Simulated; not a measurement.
I need a comparison of magnetic orders of LuMnIn, space group P-6m2. Use the DFT code, driven from Python. Level of theory (first run): PBE, PAW, cutoff 550 eV, 8×8×5 k-points, Fermi-Dirac smearing of 0.1 eV, collinear spin.

```yaml
crystal:
  lattice:
    - [4.73656, 0.00000, 0.00000]
    - [-2.36828, 4.10198, 0.00000]
    - [0.00000, 0.00000, 3.40074]
  atoms:
    - { symbol: Lu, position: [0.00000, 0.00000, 0.00000] }
    - { symbol: Mn, position: [0.33333, 0.66667, 0.50000] }
    - { symbol: In, position: [0.66667, 0.33333, 0.50000] }
```

Script `run_orders.py`:
```python
"""Magnetic orders of LuMnIn compared."""

import dft as az
import numpy as np
from tabulate import tabulate

MESH = (8, 8, 5)
XC = "pbe"
SMEARING = "fermi_dirac"
ECUT = 550
NET_CHARGE = 0.5
MAX_SCF = 85


def count_gap(report):
    # lowest empty less highest filled band, counting bands; zero where they overlap
    return max(report.get("gap_by_band_count_ev") or 0.0, 0.0)

CELL = [
    (4.73656, 0.0, 0.0),
    (-2.36828, 4.101981, 0.0),
    (0.0, 0.0, 6.801482),
]
ATOMS = [
    ("Lu", (0.0, 0.0, 0.0)),
    ("Mn", (1 / 3, 2 / 3, 0.25)),
    ("In", (2 / 3, 1 / 3, 0.25)),
    ("Lu", (0.0, 0.0, 0.5)),
    ("Mn", (1 / 3, 2 / 3, 0.75)),
    ("In", (2 / 3, 1 / 3, 0.75)),
]


def ordered(moments):
    crystal = az.Crystal(lattice=az.Lattice.of(CELL))
    for (symbol, position), moment in zip(ATOMS, moments):
        crystal = crystal.atom(symbol, position, moment=moment or None)
    return crystal

# starting moments in muB, one an atom
orders = {
    "FM": [0, 4, 0, 0, 4, 0],
    "AFM": [0, 4, 0, 0, -4, 0],
}

rows = []
for label, moments in orders.items():
    calc = (
        ordered(moments).calculation()
        .kpoints(*MESH)
        .pseudopotentials("paw")
        .functional(XC)
        .occupations(SMEARING)
        .basis(ECUT)
        .charge(NET_CHARGE)
        .scf(max_iterations=MAX_SCF)
        .spin("collinear")
        .band_table()
    )
    report = calc.run().report
    rows.append((label, report["free_energy_ev"], report["magnetization_mub"], report["absolute_magnetization_mub"], max(abs(m) for m in report["site_moments_mub"]), count_gap(report)))
    print(label, "site moments:", [round(m, 2) for m in report["site_moments_mub"]])

# the same cell with no spin polarisation
plain = (
    ordered([0] * len(ATOMS)).calculation()
    .kpoints(*MESH)
    .pseudopotentials("paw")
    .functional(XC)
    .occupations(SMEARING)
    .basis(ECUT)
    .charge(NET_CHARGE)
    .scf(max_iterations=MAX_SCF)
    .band_table()
)
report = plain.run().report
rows.append(("NM", report["free_energy_ev"], 0.0, 0.0, 0.0, count_gap(report)))

lowest = min(row[1] for row in rows)
rows = [(row[0], 1000 * (row[1] - lowest) / 2, *row[2:]) for row in sorted(rows, key=lambda row: row[1])]
print(tabulate(rows, headers=["order", "meV/magnetic atom", "net muB", "absolute muB", "largest site muB", "gap by band count eV"], floatfmt=".4f", tablefmt="simple"))
print("lowest of these starts:", rows[0][0])
```

```console
$ python run_orders.py
FM site moments: [-0.12, 3.69, -0.02, -0.12, 3.69, -0.02]
AFM site moments: [-0.0, 3.73, -0.04, -0.0, -3.73, 0.04]
order      meV/magnetic atom    net muB    absolute muB    largest site muB    gap by band count eV
-------  -------------------  ---------  --------------  ------------------  ----------------------
AFM                   0.0000     0.0000          8.6981              3.7254                  0.0000
FM                   49.0314     7.2547          8.5262              3.6918                  0.0000
NM                 1223.6227     0.0000          0.0000              0.0000                  0.0000
lowest of these starts: AFM
```

Reading the output:
- The input holds a mistake (the net charge is wrong for this system), so what it prints is no property of LuMnIn.
- Other magnetic orders than the one started from may lie lower.
- A gap by band count of zero or less means overlapping bands, a metal.
- The structure comes from a database of computed cells and needn't be a stable or known phase.
- Gaps and levels are Kohn-Sham values on a finite set of k-points, without spin-orbit coupling.
- Each row is the state reached from that start at the given structure, not necessarily the lowest of its order; other orders weren't tried.
- Wall time of the script: 5.2 min on 1 thread of Arm Neoverse V1 (shared host), peak memory 0.95 GiB.
